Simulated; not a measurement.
# C2H5BO3: a spread of methods and bases

How do the results and run time of C2H5BO3 respond when the settings are drawn wide?

Method: the settings change from run to run; program: unnamed code, Gaussian basis.

**1. The relaxed structure**

The geometry comes from an earlier relaxation with PBE0-D4 in a triple-zeta def2 set; it is a stationary point, not always the lowest conformer.

SMILES `C=COB(O)O`, 11 atoms, charge 0, spin multiplicity 1.

Atoms are counted from 1 here; the program's logs count them from 0.

Bond lengths: C1–C2 1.322 Å, C1–H7 1.081 Å, C1–H8 1.083 Å, C2–O3 1.361 Å, C2–H9 1.085 Å, O3–B4 1.373 Å, B4–O5 1.363 Å, B4–O6 1.361 Å, O5–H10 0.960 Å, O6–H11 0.960 Å. Angles: C2–C1–H7 119.6°, C2–C1–H8 121.6°, H7–C1–H8 118.9°, C1–C2–O3 121.7°, C1–C2–H9 123.1°, O3–C2–H9 115.2°, C2–O3–B4 122.4°, O3–B4–O5 118.9°, O3–B4–O6 120.6°, O5–B4–O6 120.5°, B4–O5–H10 112.4°, B4–O6–H11 112.1°.

Geometry (Å):

```xyz
11

C    -1.3166   -1.4633    1.1873
C    -0.6914   -0.8186    0.2165
O     0.1543    0.2159    0.4734
B     0.8064    0.8975   -0.5236
O     1.6389    1.9225   -0.1848
O     0.6259    0.5570   -1.8288
H    -1.9807   -2.2804    0.9439
H    -1.1800   -1.1925    2.2268
H    -0.8096   -1.0682   -0.8333
H     1.6795    2.0616    0.7641
H     1.1386    1.1114   -2.4207
```

**2. PBE/cc-pVDZ**

Options: D4 dispersion.

in.yaml

```yaml
crystal:
  periodic: [false, false, false]
  atoms:
    - {symbol: C, position_ang: [-1.316555, -1.463266, 1.187325]}
    - {symbol: C, position_ang: [-0.691444, -0.818641, 0.216464]}
    - {symbol: O, position_ang: [0.154315, 0.215876, 0.473378]}
    - {symbol: B, position_ang: [0.806444, 0.897535, -0.523615]}
    - {symbol: O, position_ang: [1.638892, 1.922465, -0.184814]}
    - {symbol: O, position_ang: [0.625872, 0.556995, -1.828785]}
    - {symbol: H, position_ang: [-1.980669, -2.280442, 0.943911]}
    - {symbol: H, position_ang: [-1.180047, -1.192514, 2.226780]}
    - {symbol: H, position_ang: [-0.809559, -1.068246, -0.833271]}
    - {symbol: H, position_ang: [1.679502, 2.061618, 0.764055]}
    - {symbol: H, position_ang: [1.138648, 1.111420, -2.420728]}
basis:
  gaussian: {orbitals: cc-pVDZ}
hamiltonian: {xc: {name: PBE}, dispersion: d4}
output: {forces: true}
```

Started as:

```console
$ dft run in.yaml --threads 4 --pin off --events-out ev --progress --plain --max-ram 10444MiB
```

Output, shortened:

```text
Functional definition: PBE
  name "PBE"
  cite "Perdew, Burke & Ernzerhof, Phys. Rev. Lett. 77, 3865 (1996) doi:10.1103/PhysRevLett.77.3865"
  parent pbe
[...]
1209 factors; their error is unknown
[...]
mean field -8966.29964600 eV, -329.5054344143 hartree, gradient 5.1e-5 eV, S^2 0.000000; 0 other end points of the search recorded, 0 dependent functions left out
[...]
reference -8966.29967906 eV, -329.5054356294 hartree; 23, 23 occupied and 86, 86 virtual orbitals, 1209 factors
Total energy: -8966.48833726 eV, -329.5123686902 hartree
Atom 0 at    -1.316555    -1.463266     1.187325 Å, force    -0.322914    -0.337177     0.464182 eV/Å
Atom 1 at    -0.691444    -0.818641     0.216464 Å, force     0.256092     0.265035    -0.388237 eV/Å
Atom 2 at     0.154315     0.215876     0.473378 Å, force     0.041524     0.114443     0.659227 eV/Å
Atom 3 at     0.806444     0.897535    -0.523615 Å, force     0.124061     0.135743    -0.117881 eV/Å
Atom 4 at     1.638892     1.922465    -0.184814 Å, force     0.384373     0.395647    -0.656002 eV/Å
Atom 5 at     0.625872     0.556995    -1.828785 Å, force    -0.542548    -0.662343    -0.162690 eV/Å
Atom 6 at    -1.980669    -2.280442     0.943911 Å, force    -0.360472    -0.442799    -0.124629 eV/Å
Atom 7 at    -1.180047    -1.192514     2.226780 Å, force     0.080081     0.152687     0.554460 eV/Å
Atom 8 at    -0.809559    -1.068246    -0.833271 Å, force    -0.055273    -0.127919    -0.605996 eV/Å
Atom 9 at     1.679502     2.061618     0.764055 Å, force    -0.020017     0.049115     0.761370 eV/Å
Atom 10 at     1.138648     1.111420    -2.420728 Å, force     0.415093     0.457568    -0.383805 eV/Å
Dipole moment:     0.144939     0.166531    -0.056192 e Å
```

Run time: 1.1 s. Hardware: 4 threads of Arm Neoverse V1, shared host.

Largest force 0.872 eV/Å, dipole 1.09 D.

**3. wB97X-V/cc-pVTZ-DK**

Options: atoms shaken by 0.08 Å.

in.yaml

```yaml
crystal:
  periodic: [false, false, false]
  atoms:
    - {symbol: C, position_ang: [-1.236618, -1.411186, 1.070652]}
    - {symbol: C, position_ang: [-0.686709, -0.757441, 0.071784]}
    - {symbol: O, position_ang: [0.243732, 0.247989, 0.362258]}
    - {symbol: B, position_ang: [0.794383, 0.859867, -0.559418]}
    - {symbol: O, position_ang: [1.694633, 1.783509, -0.200614]}
    - {symbol: O, position_ang: [0.634583, 0.439215, -1.785530]}
    - {symbol: H, position_ang: [-2.044986, -2.266481, 0.886492]}
    - {symbol: H, position_ang: [-1.091914, -1.085086, 2.163270]}
    - {symbol: H, position_ang: [-0.911217, -0.886402, -0.751489]}
    - {symbol: H, position_ang: [1.598284, 2.167076, 0.785197]}
    - {symbol: H, position_ang: [1.129008, 0.994742, -2.434955]}
basis:
  gaussian: {orbitals: cc-pVTZ-DK}
hamiltonian: {xc: {name: wB97X-V}}
output: {forces: true}
```

Same command.

Output, shortened:

```text
Functional definition: wB97X-V
  name "wB97X-V"
  cite "Mardirossian & Head-Gordon, Phys. Chem. Chem. Phys. 16, 9904 (2014) doi:10.1039/C3CP54374A"
  cite "Becke, J. Chem. Phys. 107, 8554 (1997) doi:10.1063/1.475007"
  cite "Vydrov & Van Voorhis, J. Chem. Phys. 133, 244103 (2010) doi:10.1063/1.3521275"
[...]
      + integral(e_c_pw_opposite_spin*poly(b97_u_opposite, cos0, cos1)) + vv10(b, c)
1344 factors; their error is unknown
303 factors; integrals over basis functions are off by at most 8.7e-6 eV
[...]
mean field -8979.49513005 eV, -329.9903595090 hartree, gradient 1.5e-5 eV, S^2 0.000000; 0 other end points of the search recorded, 0 dependent functions left out
[...]
reference -8979.49512800 eV, -329.9903594337 hartree; 23, 23 occupied and 227, 227 virtual orbitals, 1344 factors
Total energy: -8979.49512800 eV, -329.9903594337 hartree
Relativity: scalar
[...]
Atom 1 at    -0.686709    -0.757441     0.071784 Å, force     3.910864     2.567687    15.132020 eV/Å
Atom 2 at     0.243732     0.247989     0.362258 Å, force    -5.313180    -4.901078     5.963261 eV/Å
Atom 3 at     0.794383     0.859867    -0.559418 Å, force     3.602681     3.026429    -2.222299 eV/Å
Atom 4 at     1.694633     1.783509    -0.200614 Å, force     1.280752     3.782358     3.161730 eV/Å
Atom 5 at     0.634583     0.439215    -1.785530 Å, force     0.527637     0.450286    -4.800315 eV/Å
Atom 6 at    -2.044986    -2.266481     0.886492 Å, force     1.976354     2.085353     0.291726 eV/Å
Atom 7 at    -1.091914    -1.085086     2.163270 Å, force     0.062429    -0.752820    -1.843516 eV/Å
Atom 8 at    -0.911217    -0.886402    -0.751489 Å, force    -3.372717    -2.188856   -14.712282 eV/Å
Atom 9 at     1.598284     2.167076     0.785197 Å, force     0.246402    -1.753788    -3.681567 eV/Å
Atom 10 at     1.129008     0.994742    -2.434955 Å, force    -0.680819    -0.828304     0.770052 eV/Å
Dipole moment:    -0.107866     0.157705    -0.007591 e Å
```

Wall time 9 s (4 threads of Arm Neoverse V1, shared host); peak memory 0.85 GiB.

Largest force 15.839 eV/Å, dipole 0.92 D.

**4. B97/def2-TZVPP**

This run has relativity set to none.

in.yaml

```yaml
crystal:
  periodic: [false, false, false]
  atoms:
    - {symbol: C, position_ang: [-1.316555, -1.463266, 1.187325]}
    - {symbol: C, position_ang: [-0.691444, -0.818641, 0.216464]}
    - {symbol: O, position_ang: [0.154315, 0.215876, 0.473378]}
    - {symbol: B, position_ang: [0.806444, 0.897535, -0.523615]}
    - {symbol: O, position_ang: [1.638892, 1.922465, -0.184814]}
    - {symbol: O, position_ang: [0.625872, 0.556995, -1.828785]}
    - {symbol: H, position_ang: [-1.980669, -2.280442, 0.943911]}
    - {symbol: H, position_ang: [-1.180047, -1.192514, 2.226780]}
    - {symbol: H, position_ang: [-0.809559, -1.068246, -0.833271]}
    - {symbol: H, position_ang: [1.679502, 2.061618, 0.764055]}
    - {symbol: H, position_ang: [1.138648, 1.111420, -2.420728]}
basis:
  gaussian: {orbitals: def2-TZVPP}
hamiltonian: {xc: {name: B97}, pseudopotentials: {relativity: none}}
output: {forces: true}
```

Launched as before.

Output, shortened:

```text
Functional definition: B97
  name "B97"
  cite "Becke, J. Chem. Phys. 107, 8554 (1997) doi:10.1063/1.475007"
[...]
      + integral(e_c_pw_opposite_spin*poly(b97_u_opposite, cos0, cos1, cos2))
1277 factors; their error is unknown
[...]
mean field -8977.26035062 eV, -329.9082328797 hartree, gradient 2.6e-5 eV, S^2 0.000000; 0 other end points of the search recorded, 0 dependent functions left out
[...]
reference -8977.26037848 eV, -329.9082339036 hartree; 23, 23 occupied and 233, 233 virtual orbitals, 1277 factors
Total energy: -8977.26037848 eV, -329.9082339036 hartree
Atom 0 at    -1.316555    -1.463266     1.187325 Å, force    -0.171041    -0.178972     0.241938 eV/Å
Atom 1 at    -0.691444    -0.818641     0.216464 Å, force    -0.038044    -0.072514    -0.259019 eV/Å
Atom 2 at     0.154315     0.215876     0.473378 Å, force     0.060132     0.090583     0.189185 eV/Å
Atom 3 at     0.806444     0.897535    -0.523615 Å, force     0.005578     0.008798     0.025668 eV/Å
Atom 4 at     1.638892     1.922465    -0.184814 Å, force     0.177945     0.221157     0.093710 eV/Å
Atom 5 at     0.625872     0.556995    -1.828785 Å, force    -0.001974    -0.031584    -0.303424 eV/Å
Atom 6 at    -1.980669    -2.280442     0.943911 Å, force    -0.012512    -0.013657     0.011439 eV/Å
Atom 7 at    -1.180047    -1.192514     2.226780 Å, force    -0.009560    -0.010237     0.015695 eV/Å
Atom 8 at    -0.809559    -1.068246    -0.833271 Å, force    -0.011869    -0.013112     0.006030 eV/Å
Atom 9 at     1.679502     2.061618     0.764055 Å, force     0.012325     0.013830    -0.011415 eV/Å
Atom 10 at     1.138648     1.111420    -2.420728 Å, force    -0.010981    -0.014292    -0.009809 eV/Å
Dipole moment:     0.107605     0.124900    -0.027167 e Å
```

Wall time 6.5 s (4 threads of Arm Neoverse V1, shared host); peak memory 0.72 GiB.

Largest force 0.346 eV/Å, dipole 0.80 D.

**5. BHLYP/def2-SVPD**

Options: unrestricted orbitals, atoms shaken by 0.08 Å, density fitting with def2-universal-jkfit.

in.yaml

```yaml
crystal:
  periodic: [false, false, false]
  atoms:
    - {symbol: C, position_ang: [-1.232202, -1.493851, 1.196923]}
    - {symbol: C, position_ang: [-0.798243, -0.738161, 0.234538]}
    - {symbol: O, position_ang: [0.126126, 0.391488, 0.455221]}
    - {symbol: B, position_ang: [0.888835, 1.025535, -0.497330]}
    - {symbol: O, position_ang: [1.708101, 2.091537, -0.182760]}
    - {symbol: O, position_ang: [0.485379, 0.569549, -1.865488]}
    - {symbol: H, position_ang: [-2.027231, -2.355586, 1.017688]}
    - {symbol: H, position_ang: [-1.273929, -1.198517, 2.203894]}
    - {symbol: H, position_ang: [-0.934883, -1.048223, -0.892045]}
    - {symbol: H, position_ang: [1.526261, 2.092538, 0.799596]}
    - {symbol: H, position_ang: [1.217240, 1.125070, -2.455320]}
basis:
  gaussian: {orbitals: def2-SVPD, fitting: {mean_field: def2-universal-jkfit}}
magnetization: {spin_polarized: true, initial_magnetization: 0}
hamiltonian: {xc: {name: BHLYP}}
output: {forces: true}
```

Launched as before.

Output, shortened:

```text
Functional definition: BHLYP
  name "BHLYP"
  cite "Becke, J. Chem. Phys. 98, 1372 (1993) doi:10.1063/1.464304"
  cite "Becke, Phys. Rev. A 38, 3098 (1988) doi:10.1103/PhysRevA.38.3098"
  cite "Lee, Yang & Parr, Phys. Rev. B 37, 785 (1988) doi:10.1103/PhysRevB.37.785"
[...]
546 factors; integrals over basis functions are off by at most 3.0e-1 eV
[...]
mean field -8963.87226279 eV, -329.4162297265 hartree, gradient 3.8e-5 eV, S^2 0.000000; 0 other end points of the search recorded, 0 dependent functions left out
[...]
reference -8963.87246064 eV, -329.4162369976 hartree; 23, 23 occupied and 146, 146 virtual orbitals, 546 factors
Total energy: -8963.87246064 eV, -329.4162369976 hartree
Atom 0 at    -1.232202    -1.493851     1.196923 Å, force    -3.633127    -2.129938     0.182876 eV/Å
Atom 1 at    -0.798243    -0.738161     0.234538 Å, force     2.884148     1.396780    -3.810110 eV/Å
Atom 2 at     0.126126     0.391488     0.455221 Å, force    -1.322066    -1.794259     0.232304 eV/Å
Atom 3 at     0.888835     1.025535    -0.497330 Å, force    -2.953735    -1.417234    -3.092248 eV/Å
Atom 4 at     1.708101     2.091537    -0.182760 Å, force    -1.602638    -2.022506     1.837367 eV/Å
Atom 5 at     0.485379     0.569549    -1.865488 Å, force     5.735305     4.406796     0.523944 eV/Å
Atom 6 at    -2.027231    -2.355586     1.017688 Å, force     2.178740     1.923104    -0.170369 eV/Å
Atom 7 at    -1.273929    -1.198517     2.203894 Å, force     0.802755     0.372243     1.398743 eV/Å
Atom 8 at    -0.934883    -1.048223    -0.892045 Å, force     0.418462     1.132671     2.529306 eV/Å
Atom 9 at     1.526261     2.092538     0.799596 Å, force     0.946869     0.728186    -1.602265 eV/Å
Atom 10 at     1.217240     1.125070    -2.455320 Å, force    -3.454713    -2.595842     1.970451 eV/Å
Dipole moment:     0.026877    -0.037767     0.149474 e Å
```

Run time: 3.1 s. Hardware: 4 threads of Arm Neoverse V1, shared host.

Largest force 7.252 eV/Å, dipole 0.75 D, ⟨S²⟩ 0.000.

**6. B3LYP/STO-3G**

in.yaml

```yaml
crystal:
  periodic: [false, false, false]
  atoms:
    - {symbol: C, position_ang: [-1.316555, -1.463266, 1.187325]}
    - {symbol: C, position_ang: [-0.691444, -0.818641, 0.216464]}
    - {symbol: O, position_ang: [0.154315, 0.215876, 0.473378]}
    - {symbol: B, position_ang: [0.806444, 0.897535, -0.523615]}
    - {symbol: O, position_ang: [1.638892, 1.922465, -0.184814]}
    - {symbol: O, position_ang: [0.625872, 0.556995, -1.828785]}
    - {symbol: H, position_ang: [-1.980669, -2.280442, 0.943911]}
    - {symbol: H, position_ang: [-1.180047, -1.192514, 2.226780]}
    - {symbol: H, position_ang: [-0.809559, -1.068246, -0.833271]}
    - {symbol: H, position_ang: [1.679502, 2.061618, 0.764055]}
    - {symbol: H, position_ang: [1.138648, 1.111420, -2.420728]}
basis:
  gaussian: {orbitals: STO-3G}
hamiltonian: {xc: {name: B3LYP}}
output: {forces: true}
```

Launched as before.

Output, shortened:

```text
Functional definition: B3LYP
  name "B3LYP"
  cite "Stephens, Devlin, Chabalowski & Frisch, J. Phys. Chem. 98, 11623 (1994) doi:10.1021/j100096a001"
  cite "Becke, Phys. Rev. A 38, 3098 (1988) doi:10.1103/PhysRevA.38.3098"
  cite "Lee, Yang & Parr, Phys. Rev. B 37, 785 (1988) doi:10.1103/PhysRevB.37.785"
  cite "Vosko, Wilk & Nusair, Can. J. Phys. 58, 1200 (1980) doi:10.1139/p80-159"
[...]
497 factors; integrals over basis functions are off by at most 6.7e-5 eV
[...]
mean field -8855.53369221 eV, -325.4348606924 hartree, gradient 2.5e-5 eV, S^2 0.000000; 0 other end points of the search recorded, 0 dependent functions left out
[...]
reference -8855.53389847 eV, -325.4348682722 hartree; 23, 23 occupied and 12, 12 virtual orbitals, 497 factors
Total energy: -8855.53389847 eV, -325.4348682722 hartree
Atom 0 at    -1.316555    -1.463266     1.187325 Å, force    -0.568018    -0.611396     0.638610 eV/Å
Atom 1 at    -0.691444    -0.818641     0.216464 Å, force    -0.224157    -0.350693    -0.820840 eV/Å
Atom 2 at     0.154315     0.215876     0.473378 Å, force     0.816886     1.125525     1.535185 eV/Å
Atom 3 at     0.806444     0.897535    -0.523615 Å, force     0.254584     0.269751    -0.333384 eV/Å
Atom 4 at     1.638892     1.922465    -0.184814 Å, force     0.527339     0.332505    -3.098346 eV/Å
Atom 5 at     0.625872     0.556995    -1.828785 Å, force    -1.992339    -2.271537     1.077032 eV/Å
Atom 6 at    -1.980669    -2.280442     0.943911 Å, force    -0.337083    -0.399381     0.027570 eV/Å
Atom 7 at    -1.180047    -1.192514     2.226780 Å, force     0.004829     0.052128     0.449400 eV/Å
Atom 8 at    -0.809559    -1.068246    -0.833271 Å, force    -0.223619    -0.354747    -0.860369 eV/Å
Atom 9 at     1.679502     2.061618     0.764055 Å, force    -0.019975     0.276360     3.135892 eV/Å
Atom 10 at     1.138648     1.111420    -2.420728 Å, force     1.761554     1.931485    -1.750748 eV/Å
Dipole moment:     0.161699     0.185892    -0.062483 e Å
```

It took 0.6 s on 4 threads of Arm Neoverse V1, shared host.

Largest force 3.208 eV/Å, dipole 1.22 D.

**7. B97/pcseg-2**

Set apart from the defaults: charge -1, multiplicity 2.

Edit in.yaml of step 6 so:

```diff
@@ -15,4 +15,6 @@
 basis:
-  gaussian: {orbitals: STO-3G}
-hamiltonian: {xc: {name: B3LYP}}
+  gaussian: {orbitals: pcseg-2}
+total_charge: -1
+magnetization: {spin_polarized: true, initial_magnetization: 1}
+hamiltonian: {xc: {name: B97}}
 output: {forces: true}
```

Launched as before.

Output, shortened:

```text
Functional definition: B97
  name "B97"
  cite "Becke, J. Chem. Phys. 107, 8554 (1997) doi:10.1063/1.475007"
[...]
      + integral(e_c_pw_opposite_spin*poly(b97_u_opposite, cos0, cos1, cos2))
1220 factors; their error is unknown
[...]
mean field -8975.39269633 eV, -329.8395978505 hartree, gradient 2.6e-8 eV, S^2 0.750326; 8 other end points of the search recorded, 0 dependent functions left out
[...]
reference -8975.39275121 eV, -329.8395998672 hartree; 24, 23 occupied and 226, 227 virtual orbitals, 1220 factors
Total energy: -8975.39275121 eV, -329.8395998672 hartree
Atom 0 at    -1.316555    -1.463266     1.187325 Å, force    -0.256907    -0.257437     0.490557 eV/Å
Atom 1 at    -0.691444    -0.818641     0.216464 Å, force     0.484487     0.564718    -0.315890 eV/Å
Atom 2 at     0.154315     0.215876     0.473378 Å, force    -0.697698    -0.782185     0.559091 eV/Å
Atom 3 at     0.806444     0.897535    -0.523615 Å, force     0.670235     0.713358    -0.643040 eV/Å
Atom 4 at     1.638892     1.922465    -0.184814 Å, force     0.029077    -0.048252    -0.958689 eV/Å
Atom 5 at     0.625872     0.556995    -1.828785 Å, force    -0.830046    -0.950148     0.343075 eV/Å
Atom 6 at    -1.980669    -2.280442     0.943911 Å, force    -0.116668    -0.147864    -0.025980 eV/Å
Atom 7 at    -1.180047    -1.192514     2.226780 Å, force    -0.014830    -0.015361    -0.006037 eV/Å
Atom 8 at    -0.809559    -1.068246    -0.833271 Å, force    -0.003669    -0.005603     0.027904 eV/Å
Atom 9 at     1.679502     2.061618     0.764055 Å, force     0.126504     0.272412     1.276067 eV/Å
Atom 10 at     1.138648     1.111420    -2.420728 Å, force     0.609514     0.656361    -0.747058 eV/Å
Dipole moment:    -0.621320    -0.703946     0.350307 e Å
```

Run time: 54 s. Hardware: 4 threads of Arm Neoverse V1, shared host; peak memory 1.3 GiB.

Largest force 1.311 eV/Å, ⟨S²⟩ 0.750.

**8. MP2/def2-TZVPP**

Set apart from the defaults: charge +1, multiplicity 2, atoms shaken by 0.15 Å, a point charge of 1.00 e beside it, correlated electrons set to all.

in.yaml

```yaml
crystal:
  periodic: [false, false, false]
  atoms:
    - {symbol: C, position_ang: [-1.226092, -1.439434, 1.160675]}
    - {symbol: C, position_ang: [-0.787607, -0.747962, 0.304855]}
    - {symbol: O, position_ang: [0.080015, -0.204991, 0.514533]}
    - {symbol: B, position_ang: [0.835337, 0.782436, -0.282070]}
    - {symbol: O, position_ang: [1.743063, 1.989394, -0.123613]}
    - {symbol: O, position_ang: [0.418931, 0.602287, -1.570599]}
    - {symbol: H, position_ang: [-2.061061, -2.353012, 0.860398]}
    - {symbol: H, position_ang: [-0.938061, -0.868775, 2.026008]}
    - {symbol: H, position_ang: [-0.852212, -0.919327, -0.547622]}
    - {symbol: H, position_ang: [1.633000, 1.923513, 0.739845]}
    - {symbol: H, position_ang: [1.099819, 1.361946, -2.523929]}
basis:
  gaussian: {orbitals: def2-TZVPP, point_charges: [{charge: 1.00, position_ang: [5.914, -0.423, -0.674]}]}
total_charge: 1
magnetization: {spin_polarized: true, initial_magnetization: 1}
hamiltonian: {xc: {name: HF}}
correlation: {method: mp2, electrons: all}
```

The command is unchanged.

Output:

```text
Functional definition: HF
  name "HF"
  cite "Fock, Z. Phys. 61, 126 (1930) doi:10.1007/BF01340294"
  parent pbe
  exchange = exact_x
  correlation = 0
1572 factors; integrals over basis functions are off by at most 1.3e-3 eV
mean field evaluation 1: about -8898.6798 eV, gradient 5.2e1 eV
mean field evaluation 2: about -8898.6862 eV, gradient 5.2e1 eV
mean field evaluation 4: about -8908.6100 eV, gradient 4.2e0 eV
mean field evaluation 8: about -8908.7750 eV, gradient 2.3e-1 eV
mean field evaluation 16: about -8908.6832 eV, gradient 9.6e-1 eV
mean field -8908.77649818 eV, -327.3914977224 hartree, gradient 4.3e-6 eV, S^2 0.765865; 2 other end points of the search recorded, 0 dependent functions left out
reference -8908.77649818 eV, -327.3914977224 hartree; 23, 22 occupied and 233, 234 virtual orbitals, 1572 factors
second order -32.80936051 eV of doubles, -0.00000000 eV of singles
Total energy: -8941.58585869 eV, -328.5972194821 hartree
```

Wall time 9.5 s (4 threads of Arm Neoverse V1, shared host); peak memory 0.74 GiB.

⟨S²⟩ 0.766.

[end of part 1 of 2]
